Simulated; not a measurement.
# NaTa4F: from a guess to a relaxed structure, part 3 of 3

The task: take a trial cell of NaTa4F to zero force and stress.

DFT PBE, scalar-relativistic, plane waves, PAW. The steps go on from the part before.

## (6) Full relaxation

The end of the coarse run is made exact in the group found at a tolerance of 0.06 Å and reduced to its primitive cell.

Input file input.yaml:

```yaml
crystal:
  lattice:
    - [0.0, 3.960002122, 3.960002122]
    - [3.960002122, 0.0, 3.960002122]
    - [3.960002122, 3.960002122, 0.0]
  atoms:
    - { symbol: Na, position: [0.0, 0.0, 0.0] }
    - { symbol: Ta, position: [0.6285203583, 0.6285203583, 0.1144389252] }
    - { symbol: Ta, position: [0.6285203583, 0.1144389252, 0.6285203583] }
    - { symbol: Ta, position: [0.1144389252, 0.6285203583, 0.6285203583] }
    - { symbol: Ta, position: [0.6285203583, 0.6285203583, 0.6285203583] }
    - { symbol: F, position: [0.25, 0.25, 0.25] }
basis:
  ecutwfc: 420
kpoints:
  mp_grid: { grid: [8, 8, 8] }
hamiltonian:
  xc: pbe
scf:
  occupations: { method: gaussian, width: 0.1 }
output:
  forces: true
  stress: true
  eigenvalues: true
relax:
  adjacent_minimum: "off"
  f_tol: 0.01
  max_steps: 80
  cell: { stress_tol: 0.05 }
```

The run is started by

```console
> dft run input.yaml --threads 1 --pin off --max-ram 2560MiB --backend cpu --events-out ev --progress --plain --runs-dir out
```

What it wrote:

```text
Warning: RAYON_NUM_THREADS=1 ignored (pool sized by the plan → 1); use --threads N
Engine: dft, aarch64-unknown-linux-gnu
Pseudopotentials: kind: paw
Pseudopotential: Na, paw, valence charge 9, recommended cutoff 420 eV (normal), Na.paw
Pseudopotential: Ta, paw, valence charge 13, recommended cutoff 420 eV (normal), Ta.paw
Pseudopotential: F, paw, valence charge 7, recommended cutoff 420 eV (normal), F.paw
Functional definition: PBE
  parameter kappa = 0.804
  parameter beta = 0.06672455060314922
  exchange = pbe_x(kappa = kappa, mu = beta*pi^2/3)
  correlation = pbe_c(beta = beta)
Crystal: 6 atoms, lattice volume = 124.198 Å³
Basis set: ecut = 420 eV, 2421 PW (Γ), exchange–correlation on 80×80×80 points (8 copies of the dense FFT grid, shifted against one another)
Bands: 41, of which v1, the nominal top of the filled ones, is band 34 counted from 1 (33 counted from 0)
Symmetry: 24 space group operations
Space group: F-43m (ITA 216), of the structure as read, at distance tolerance 5.0e-5 Å
k-points: 29 of 512 (time reversal used)
Non-local potential: Na, projectors of the file, l = 0: 3, l = 1: 2, l = 2: 1
Non-local potential: Ta, projectors of the file, l = 0: 3, l = 1: 2, l = 2: 2, l = 3: 1
Non-local potential: F, projectors of the file, l = 0: 2, l = 1: 2, l = 2: 1
PAW form: soft (Blöchl's): semilocal exchange-correlation on the pseudo side does not see the compensation charge
PAW one-centre angular grid: Na, 110 points (default); XC on 64 Gauss nodes
PAW one-centre angular grid: Ta, 590 points (default); XC on 64 Gauss nodes
PAW one-centre angular grid: F, 110 points (default); XC on 64 Gauss nodes
Initial density: superposition of atomic densities (neutral atoms: chi_scale 0, normalization atom), corrected by the library's trained network
Initial wavefunctions: pseudopotential atomic-orbital guess
Functional: x = pbe(κ = 0.804, μ = 0.2195149727645171), c = pbe(β = 0.06672455060314922)
SCF iter   1: F=—  HF=-42015.822420 eV  |F-HF|=—  |Δ(HF+E_count)|=         —  Δρ=2.07e-2  dr2=7.30e-1  ethr=1.77e-3  ⟨swp⟩=5.5  Hψ=4664  notcnv=0
preconditioner: auto → Kerker (q_TF=auto, 2.468 Å⁻¹)  [metal: Δε(μ)=0.016 eV  Ē_g=3.474 eV  σ=0.100 eV  W_gap=0.09  n_scr=26 (ndim 8)  ℏωp=17.0 eV  f_vac=0.000  D(μ)=5.81/eV (n_scr^D=58)]
SCF iter   2: F=—  HF=-42015.756649 eV  |F-HF|=—  |Δ(HF+E_count)|=   6.58e-2  Δρ=9.28e-3  dr2=2.16e-1  ethr=1.07e-3  ⟨swp⟩=2.0  Hψ=1508  notcnv=0  defer=2
SCF iter   3: F=—  HF=-42015.722437 eV  |F-HF|=—  |Δ(HF+E_count)|=   3.42e-2  Δρ=2.36e-3  dr2=2.12e-2  ethr=3.17e-4  ⟨swp⟩=1.2  Hψ=1169  notcnv=0  defer=2
SCF iter   4: F=—  HF=-42015.717616 eV  |F-HF|=—  |Δ(HF+E_count)|=   4.82e-3  Δρ=6.53e-4  dr2=8.77e-4  ethr=3.11e-5  ⟨swp⟩=1.8  Hψ=1520  notcnv=0  defer=32
SCF iter   5: F=—  HF=-42015.717575 eV  |F-HF|=—  |Δ(HF+E_count)|=   4.13e-5  Δρ=1.94e-4  dr2=4.67e-5  ethr=1.29e-6  ⟨swp⟩=2.0  Hψ=1554  notcnv=0  defer=32
SCF iter   6: F=—  HF=-42015.717594 eV  |F-HF|=—  |Δ(HF+E_count)|=   1.89e-5  Δρ=5.70e-5  dr2=3.80e-6  ethr=6.86e-8  ⟨swp⟩=2.0  Hψ=2013  notcnv=0  defer=32
SCF iter   7: F=—  HF=-42015.717593 eV  |F-HF|=—  |Δ(HF+E_count)|=   3.59e-7  Δρ=2.04e-5  dr2=7.90e-7  ethr=5.58e-9  ⟨swp⟩=2.1  Hψ=1942  notcnv=0  defer=32
SCF iter   8: F=—  HF=-42015.717593 eV  |F-HF|=—  |Δ(HF+E_count)|=   1.10e-7  Δρ=7.23e-6  dr2=1.64e-7  ethr=1.16e-9  ⟨swp⟩=2.0  Hψ=1767  notcnv=0  defer=32
SCF iter   9: F=-42015.717593 eV  HF=-42015.717593 eV  |F-HF|=2.79e-9  |Δ(HF+E_count)|=   5.24e-8  Δρ=2.10e-6  dr2=8.70e-9  ethr=1.47e-10  ⟨swp⟩=9.9  Hψ=4446  notcnv=0
SCF 1 converged in 9 iterations: F = -42015.717593 eV  dr2 = 8.70e-9
relax step   1: F+E_penalty+E_count = -42015.71759324 eV  Δ(F+E_penalty+E_count) = +0.000e0 eV  max|allowed force component| = 9.466e-3 eV/Å  Δτ_max = 0.0000 Å  P = -0.138 GPa  Ω = 124.198 Å³  (9 SCF iters, dr2 threshold 1.00e-7 eV, accepted)
Crystal: 6 atoms, lattice volume = 123.820 Å³
Initial density: handed on by an earlier stage of this run
Initial wavefunctions: those handed on with the density
iter 1 solved again at ethr=4.45e-6 eV; its pass at ethr=3.10e-3 eV (dr2=3.03e-3 eV) is discarded
SCF iter   1: F=—  HF=-42015.718398 eV  |F-HF|=—  |Δ(HF+E_count)|=         —  Δρ=1.21e-3  dr2=3.09e-3  ethr=4.45e-6  ⟨swp⟩=1.0  Hψ=4355  notcnv=0
preconditioner: auto → Kerker (q_TF=auto, 2.469 Å⁻¹)  [metal: Δε(μ)=0.030 eV  Ē_g=3.594 eV  σ=0.100 eV  W_gap=0.17  n_scr=26 (ndim 8)  ℏωp=17.0 eV  f_vac=0.000  D(μ)=6.46/eV (n_scr^D=58)]
SCF iter   2: F=—  HF=-42015.718056 eV  |F-HF|=—  |Δ(HF+E_count)|=   3.42e-4  Δρ=5.00e-4  dr2=8.75e-4  ethr=4.45e-6  ⟨swp⟩=1.0  Hψ=1189  notcnv=0
SCF iter   3: F=—  HF=-42015.717892 eV  |F-HF|=—  |Δ(HF+E_count)|=   1.64e-4  Δρ=1.29e-4  dr2=8.22e-5  ethr=1.29e-6  ⟨swp⟩=1.1  Hψ=1193  notcnv=0
SCF iter   4: F=—  HF=-42015.717887 eV  |F-HF|=—  |Δ(HF+E_count)|=   4.85e-6  Δρ=4.95e-5  dr2=5.83e-6  ethr=1.21e-7  ⟨swp⟩=2.0  Hψ=1383  notcnv=0
SCF iter   5: F=—  HF=-42015.717888 eV  |F-HF|=—  |Δ(HF+E_count)|=   8.80e-7  Δρ=1.07e-5  dr2=2.18e-7  ethr=8.58e-9  ⟨swp⟩=2.0  Hψ=1594  notcnv=0
SCF iter   6: F=-42015.717888 eV  HF=-42015.717888 eV  |F-HF|=1.47e-8  |Δ(HF+E_count)|=   4.15e-8  Δρ=4.16e-6  dr2=2.55e-8  ethr=7.00e-11  ⟨swp⟩=5.7  Hψ=4766  notcnv=0
SCF 2 converged in 6 iterations: F = -42015.717888 eV  dr2 = 2.55e-8
relax step   2: F+E_penalty+E_count = -42015.71788801 eV  Δ(F+E_penalty+E_count) = -2.948e-4 eV  max|allowed force component| = 6.336e-3 eV/Å  Δτ_max = 0.0007 Å  P = +0.163 GPa  Ω = 123.820 Å³  energy of the carried Pulay correction = +3.152e-4 eV  (6 SCF iters, dr2 threshold 4.76e-8 eV, rejected (line search))
Crystal: 6 atoms, lattice volume = 124.029 Å³
iter 1 solved again at ethr=1.22e-6 eV; its pass at ethr=3.10e-3 eV (dr2=8.32e-4 eV) is discarded
SCF iter   1: F=—  HF=-42015.717951 eV  |F-HF|=—  |Δ(HF+E_count)|=         —  Δρ=6.42e-4  dr2=8.51e-4  ethr=1.22e-6  ⟨swp⟩=1.0  Hψ=4355  notcnv=0
preconditioner: auto → Kerker (q_TF=auto, 2.468 Å⁻¹)  [metal: Δε(μ)=0.028 eV  Ē_g=3.600 eV  σ=0.100 eV  W_gap=0.15  n_scr=26 (ndim 8)  ℏωp=17.0 eV  f_vac=0.000  D(μ)=6.49/eV (n_scr^D=58)]
SCF iter   2: F=—  HF=-42015.717860 eV  |F-HF|=—  |Δ(HF+E_count)|=   9.12e-5  Δρ=2.62e-4  dr2=2.39e-4  ethr=1.22e-6  ⟨swp⟩=1.0  Hψ=1189  notcnv=0
SCF iter   3: F=—  HF=-42015.717813 eV  |F-HF|=—  |Δ(HF+E_count)|=   4.63e-5  Δρ=6.96e-5  dr2=2.43e-5  ethr=3.51e-7  ⟨swp⟩=1.1  Hψ=1194  notcnv=0
SCF iter   4: F=—  HF=-42015.717819 eV  |F-HF|=—  |Δ(HF+E_count)|=   5.93e-6  Δρ=2.64e-5  dr2=1.40e-6  ethr=3.58e-8  ⟨swp⟩=2.0  Hψ=1401  notcnv=0
SCF iter   5: F=—  HF=-42015.717825 eV  |F-HF|=—  |Δ(HF+E_count)|=   5.67e-6  Δρ=5.44e-6  dr2=5.64e-8  ethr=2.06e-9  ⟨swp⟩=2.0  Hψ=1591  notcnv=0
SCF iter   6: F=—  HF=-42015.717825 eV  |F-HF|=—  |Δ(HF+E_count)|=   1.31e-8  Δρ=2.27e-6  dr2=6.95e-9  ethr=8.29e-11  ⟨swp⟩=2.0  Hψ=2060  notcnv=0
SCF iter   7: F=—  HF=-42015.717825 eV  |F-HF|=—  |Δ(HF+E_count)|=   1.45e-9  Δρ=7.65e-7  dr2=1.60e-9  ethr=1.02e-11  ⟨swp⟩=2.0  Hψ=2006  notcnv=0
SCF iter   8: F=—  HF=-42015.717825 eV  |F-HF|=—  |Δ(HF+E_count)|=  5.46e-10  Δρ=3.69e-7  dr2=2.00e-10  ethr=2.35e-12  ⟨swp⟩=2.0  Hψ=2058  notcnv=0
SCF iter   9: F=-42015.717825 eV  HF=-42015.717825 eV  |F-HF|=7.28e-12  |Δ(HF+E_count)|=  4.37e-11  Δρ=6.30e-8  dr2=4.88e-12  ethr=1.00e-12  ⟨swp⟩=4.4  Hψ=3710  notcnv=0
SCF 3 converged in 9 iterations: F = -42015.717825 eV  dr2 = 4.88e-12
relax step   3: F+E_penalty+E_count = -42015.71782495 eV  Δ(F+E_penalty+E_count) = -2.317e-4 eV  max|allowed force component| = 2.654e-4 eV/Å  Δτ_max = 0.0005 Å  P = +0.000 GPa  Ω = 124.029 Å³  energy of the carried Pulay correction = +1.412e-4 eV  (9 SCF iters, accepted)
Initial wavefunctions: pseudopotential atomic-orbital guess (no wavefunctions were taken with the density)
iter 1 solved again at ethr=3.65e-8 eV; its pass at ethr=3.10e-3 eV (dr2=2.48e-5 eV) is discarded
SCF iter   1: F=—  HF=-42015.717688 eV  |F-HF|=—  |Δ(HF+E_count)|=         —  Δρ=5.11e-6  dr2=5.03e-9  ethr=3.65e-8  ⟨swp⟩=3.5  Hψ=8260  notcnv=0
preconditioner: auto → Kerker (q_TF=auto, 2.468 Å⁻¹)  [metal: Δε(μ)=0.029 eV  Ē_g=3.596 eV  σ=0.100 eV  W_gap=0.16  n_scr=26 (ndim 8)  ℏωp=17.0 eV  f_vac=0.000  D(μ)=6.48/eV (n_scr^D=58)]
SCF iter   2: F=—  HF=-42015.717712 eV  |F-HF|=—  |Δ(HF+E_count)|=   2.39e-5  Δρ=2.40e-6  dr2=8.94e-10  ethr=7.40e-12  ⟨swp⟩=3.0  Hψ=2409  notcnv=0
SCF iter   3: F=—  HF=-42015.717712 eV  |F-HF|=—  |Δ(HF+E_count)|=   1.30e-9  Δρ=4.34e-7  dr2=1.12e-10  ethr=1.32e-12  ⟨swp⟩=2.0  Hψ=1576  notcnv=0
iter 4 did not close the SCF: its close was put off for the readings that it lacked (scf_convergence_deferred on its scf_iter line)
SCF iter   4: F=-42015.717712 eV  HF=-42015.717712 eV  |F-HF|=1.46e-11  |Δ(HF+E_count)|=  8.73e-11  Δρ=9.13e-8  dr2=3.44e-12  ethr=1.00e-12  ⟨swp⟩=1.0  Hψ=1189  notcnv=0
iter 5 did not close the SCF: its close was put off for the readings that it lacked (scf_convergence_deferred on its scf_iter line)
SCF iter   5: F=-42015.717712 eV  HF=-42015.717712 eV  |F-HF|=2.18e-11  |Δ(HF+E_count)|=  3.64e-11  Δρ=1.85e-8  dr2=8.80e-13  ethr=1.00e-12  ⟨swp⟩=1.0  Hψ=1189  notcnv=0
iter 6 did not close the SCF: its close was put off for the readings that it lacked (scf_convergence_deferred on its scf_iter line)
SCF iter   6: F=-42015.717712 eV  HF=-42015.717712 eV  |F-HF|=2.18e-11  |Δ(HF+E_count)|=  7.28e-12  Δρ=1.07e-8  dr2=1.26e-13  ethr=1.00e-12  ⟨swp⟩=1.0  Hψ=1189  notcnv=0
iter 7 did not close the SCF: its close was put off for the readings that it lacked (scf_convergence_deferred on its scf_iter line)
SCF iter   7: F=-42015.717712 eV  HF=-42015.717712 eV  |F-HF|=2.91e-11  |Δ(HF+E_count)|=  3.64e-11  Δρ=2.59e-9  dr2=1.22e-14  ethr=1.00e-12  ⟨swp⟩=1.0  Hψ=1189  notcnv=0
SCF iter   8: F=-42015.717712 eV  HF=-42015.717712 eV  |F-HF|=0.00e0  |Δ(HF+E_count)|=  2.18e-11  Δρ=6.24e-10  dr2=4.65e-16  ethr=1.00e-12  ⟨swp⟩=1.3  Hψ=2515  notcnv=0
SCF 4 converged in 8 iterations: F = -42015.717712 eV  dr2 = 4.65e-16
relax step   4: F+E_penalty+E_count = -42015.71771221 eV  Δ(F+E_penalty+E_count) = +1.127e-4 eV  max|allowed force component| = 2.628e-4 eV/Å  Δτ_max = 0.0000 Å  P = -0.002 GPa  Ω = 124.029 Å³  stress off target by 1.89e-3 GPa  SCF on the basis re-selected at this cell (its energy is not comparable with the rows above)  (8 SCF iters)
basis re-selected at this cell: Δ(F+E_penalty+E_count) = +1.127e-4 eV, ΔP = -0.002 GPa vs the last step (what re-selecting the basis moved, of the pressure what is left beyond the Pulay correction that the steps carried, after the strain that the cell walked since its last selection, with what the two solves' SCF thresholds leave and, on support functions, any second-order correction that the steps lacked; it is no measure of the basis error at this ecutwfc). This SCF's stress stands 1.89e-3 GPa from its target on what of the cell is left free (relax.cell.stress_tol is 5.00e-2 GPa) and its largest allowed force component is 2.63e-4 eV/Å (relax.f_tol is 1.00e-2 eV/Å): within both
SCF converged after 8 iterations
Free energy (F): -42015.717712 eV
Harris-Foulkes:  -42015.717712 eV  (|F-HF|=0.00e0)
Internal energy: -42015.685311 eV  (E = F + TS)
E sigma→0 (E₀):  -42015.701511 eV
Entropy (-TS):   -0.032402 eV (-5.400 meV/atom)
Fermi energy:    11.142714 eV
--- Per-component energies (eV) ---
  E_band       = -935.679667
  E_kinetic    = 1781.171100
  E_local      = -5016.564859  (includes V_loc(G=0)·N_el)
  E_nonlocal   = 252.682515
  E_hartree    = 1779.974099
  E_xc         = -985.305387
  E_vxc        = -958.864898  (∫ρ·V_xc dr)
  E_paw        = -34048.263320  (= ΣΔE_a)
  E_vpaw       = -554.054313  (= ΣTr[D̂ρ^β])
  E_aug_tail   = 0.002590  (compensation charges beyond the density's cutoff)
  E_ewald      = -5779.382048
  E_smearing   = -0.032402  (= −TS)
  E_closure    = -0.000000  (closes the sum)
  Σ components = -42015.717712   (vs F -42015.717712, Δ=0.00e0)
--- Forces (eV/Å), atoms counted from 1 ---
  atom   1  Na     0.00000000    -0.00000000     0.00000000
  atom   2  Ta    -0.00026283    -0.00026283     0.00026283
  atom   3  Ta    -0.00026283     0.00026283    -0.00026283
  atom   4  Ta     0.00026283    -0.00026283    -0.00026283
  atom   5  Ta     0.00026283     0.00026283     0.00026283
  atom   6  F     -0.00000000    -0.00000000     0.00000000
  max |Σ_I F_I| component: 3.15e-17 eV/Å
--- Stress (GPa, compression-positive) ---
       -0.001887      -0.000000       0.000000
        0.000000      -0.001887       0.000000
        0.000000       0.000000      -0.001887
  P = ⅓ Tr σ = -0.0019 GPa (-0.019 kbar)
--- Band table (eV; the first three rows and the last of 29) ---
  k-point 0: bands = ["-56.4088", "-56.2691", "-56.2691", "-56.2691", "-39.5161", "-23.8176", "-23.2743", "-23.2743", "-23.2743", "-23.1083", "-23.1083", "-22.5703", "-22.5703", "-22.5703", "-22.2243", "-22.2243", "-22.2243", "-11.4572", "-11.4572", "-11.4572", "-10.6811", "4.6619", "7.2621", "7.2621", "7.2621", "7.7070", "8.2415", "8.2415", "8.2415", "9.9337", "9.9337", "10.1786", "10.1786", "10.1786", "14.3020", "14.3020", "14.3020", "14.3980", "14.6274", "14.6274", "14.6274"]
  k-point 1: bands = ["-56.4054", "-56.2726", "-56.2691", "-56.2691", "-39.5161", "-23.7844", "-23.2644", "-23.2595", "-23.2595", "-23.1004", "-23.1004", "-22.5889", "-22.5889", "-22.5703", "-22.2763", "-22.2313", "-22.2313", "-11.4575", "-11.4572", "-11.4572", "-10.6805", "4.8042", "7.1980", "7.2788", "7.2788", "7.9135", "8.3016", "8.3497", "8.3497", "9.9882", "9.9882", "10.1079", "10.2603", "10.2603", "13.6649", "13.8276", "13.8276", "13.9549", "14.3668", "14.3668", "14.6003"]
  k-point 2: bands = ["-56.3962", "-56.2820", "-56.2691", "-56.2691", "-39.5161", "-23.7009", "-23.2273", "-23.2273", "-23.2268", "-23.0689", "-23.0689", "-22.6443", "-22.6443", "-22.5703", "-22.4189", "-22.2464", "-22.2464", "-11.4582", "-11.4571", "-11.4571", "-10.6791", "5.1666", "7.1947", "7.3199", "7.3199", "8.2118", "8.6093", "8.6198", "8.6198", "9.9281", "10.1294", "10.1294", "10.5566", "10.5566", "12.6863", "12.8184", "13.0416", "13.0416", "13.6908", "13.6908", "14.5365"]
  k-point 28: bands = ["-56.3628", "-56.3159", "-56.2691", "-56.2691", "-39.5161", "-23.3713", "-23.2202", "-23.1413", "-23.0981", "-22.9870", "-22.9538", "-22.8064", "-22.7807", "-22.6728", "-22.6489", "-22.3488", "-22.3440", "-11.4580", "-11.4580", "-11.4573", "-10.6762", "6.7417", "6.9601", "7.2311", "7.9798", "8.2546", "9.2391", "9.7106", "9.9703", "10.0784", "10.1110", "10.6297", "10.7148", "11.0387", "11.1479", "11.4512", "11.6847", "12.0228", "12.4146", "12.6942", "13.3970"]
--- Relaxed structure (3 steps of the walk, 2 accepted, 1 SCFs on fresh bases) ---
  F+E_penalty+E_count = -42015.71771221 eV   max|allowed force component| = 2.628e-4 eV/Å   (the final SCF, on the basis selected at the relaxed cell)
  cell:  # Å, volume = 124.0287 Å³
    - [-2.0699948883638332e-34, 3.9581971932251467, 3.9581971932251467]
    - [3.9581971932251467, -5.859677837829928e-34, 3.9581971932251467]
    - [3.9581971932251467, 3.9581971932251467, -4.267374077550056e-34]
  atoms:
    - { symbol: Na, position: [-1.3302969004818181e-17, -1.3298405866806788e-17, -1.3296124297801095e-17] }
    - { symbol: Ta, position: [0.6285578474586876, 0.6285578474586876, 0.1143264576239369] }
    - { symbol: Ta, position: [0.6285578474586876, 0.1143264576239369, 0.6285578474586875] }
    - { symbol: Ta, position: [0.1143264576239369, 0.6285578474586876, 0.6285578474586875] }
    - { symbol: Ta, position: [0.6285578474586876, 0.6285578474586876, 0.6285578474586876] }
    - { symbol: F, position: [0.24999999999999997, 0.24999999999999997, 0.24999999999999997] }
```

It took 50 s on 1 thread of Arm Neoverse V2, shared host; peak memory 0.41 GiB.

Relaxation path:

```
step  energy from step 1 (eV/cell)  largest force component (eV/Å)  pressure (GPa)  volume (Å³)
   1                        0.0000                          0.0095           -0.14       124.20
   2                       -0.0003                          0.0063            0.16       123.82
   3                       -0.0002                          0.0003            0.00       124.03
   4                       -0.0001                          0.0003            0.00       124.03
```

Step 1 is the start. Step 4 repeats the geometry before it on a plane-wave basis chosen anew for that cell, so its energy need not be comparable with the rows above. Step 2 was tried and not accepted.

Lengths and angles in the start's conventional setting:

|  | before | after | change |
| --- | --- | --- | --- |
| a (Å) | 7.920 | 7.916 | 0.0 % |
| b (Å) | 7.920 | 7.916 | 0.0 % |
| c (Å) | 7.920 | 7.916 | 0.0 % |
| volume (Å³/atom) | 20.70 | 20.67 | -0.1 % |
| shortest distance (Å) | 2.721 | 2.719 | -0.1 % |
| space group (0.01 Å) | F-43m | F-43m | same |

The run keeps the 24 symmetry operations of the start, so it could not have lowered the symmetry.

## (7) A run with other settings

Input file input.yaml:

```yaml
crystal:
  lattice:
    - [0.0, 3.16655775, 3.16655775]
    - [3.16655775, 0.0, 3.16655775]
    - [3.16655775, 3.16655775, 0.0]
  atoms:
    - { symbol: Na, position: [0.0, 0.0, 0.0] }
    - { symbol: Ta, position: [0.6285578475, 0.6285578475, 0.1143264576] }
    - { symbol: Ta, position: [0.6285578475, 0.1143264576, 0.6285578475] }
    - { symbol: Ta, position: [0.1143264576, 0.6285578475, 0.6285578475] }
    - { symbol: Ta, position: [0.6285578475, 0.6285578475, 0.6285578475] }
    - { symbol: F, position: [0.25, 0.25, 0.25] }
basis:
  ecutwfc: 420
kpoints:
  mp_grid: { grid: [8, 8, 8] }
hamiltonian:
  xc: pbe
scf:
  occupations: { method: gaussian, width: 0.1 }
  max_iter: 80
output:
  forces: true
  eigenvalues: true
  stress: true
```

The run is started by

```console
> dft run input.yaml --threads 1 --pin off --max-ram 2560MiB --backend cpu --events-out ev --progress --plain --runs-dir out
```

What it wrote (excerpt; [...] marks lines left out):

```text
Warning: RAYON_NUM_THREADS=1 ignored (pool sized by the plan → 1); use --threads N
[...]
[... 5 set-up lines as earlier in the session ...]
[...]
Crystal: 6 atoms, lattice volume = 63.503 Å³
[...]
  atom   3  Ta     3.77297453    -3.77297453     3.77297453
  atom   4  Ta    -3.77297453     3.77297453     3.77297453
  atom   5  Ta    -3.77297453    -3.77297453    -3.77297453
  atom   6  F     -0.00000000     0.00000000    -0.00000000
[...]
--- Stress (GPa, compression-positive) ---
      234.652450      -0.000000      -0.000000
       -0.000000     234.652450      -0.000000
       -0.000000      -0.000000     234.652450
  P = ⅓ Tr σ = 234.6524 GPa (2346.524 kbar)
--- Band table (eV; the first three rows and the last of 29) ---
[...]
```

It took 6.5 s on 1 thread of Arm Neoverse V2, shared host; peak memory 0.32 GiB.

## (8) A look at that input

The run converged and reported no error. It gives a pressure of 235 GPa and a largest force of 6.5 eV/Å, far from the sound run.

All distances are much too short, so cores begin to overlap. The shortest distance in the input is 2.18 Å, between atoms 2 (Ta) and 3 (Ta).

Fix: restore the intended size.

| run | ending | energy change | pressure (GPa) | gap (eV) | force (eV/Å) | cycles | time |
| --- | --- | --- | --- | --- | --- | --- | --- |
| step 6 | converged | 0 | 0.0 | 0.00 | 0.00 | - | 50 s |
| altered | converged | +4.10 eV/atom | 234.7 | 0.00 | 6.53 | 8 | 6.5 s |

Changing the structure moves the energy by +4.10 eV/atom, and the pressure goes from 0.0 to 234.7 GPa and the largest force goes from 0.00 to 6.53 eV/Å.

## (9) Results

This closing draws on all 3 parts. Changes of volume or cell count from the first structure of part 1.

| quantity | value |
| --- | --- |
| symmetry at the end (tolerance 0.05 Å) | space group F-43m (No. 216) |
| conventional cell | a = 7.916 Å, b = 7.916 Å, c = 7.916 Å, α = 90.00°, β = 90.00°, γ = 90.00° |
| volume | 20.67 Å³/atom |
| energy over the elements (uncorrected; H, N, O, F and Cl as molecules) | +0.88 eV/atom |
| gap on the mesh | none (metal) |

The space group F-43m (No. 216) is kept, and the volume per atom grows by 39.4 % from the first guess. The formation energy is positive, so the separate elements lie lower. No finished test with a distortion of lower symmetry is shown, so the end may be a saddle point. The runs treat Ta without spin-orbit coupling. Other magnetic orders were not searched.
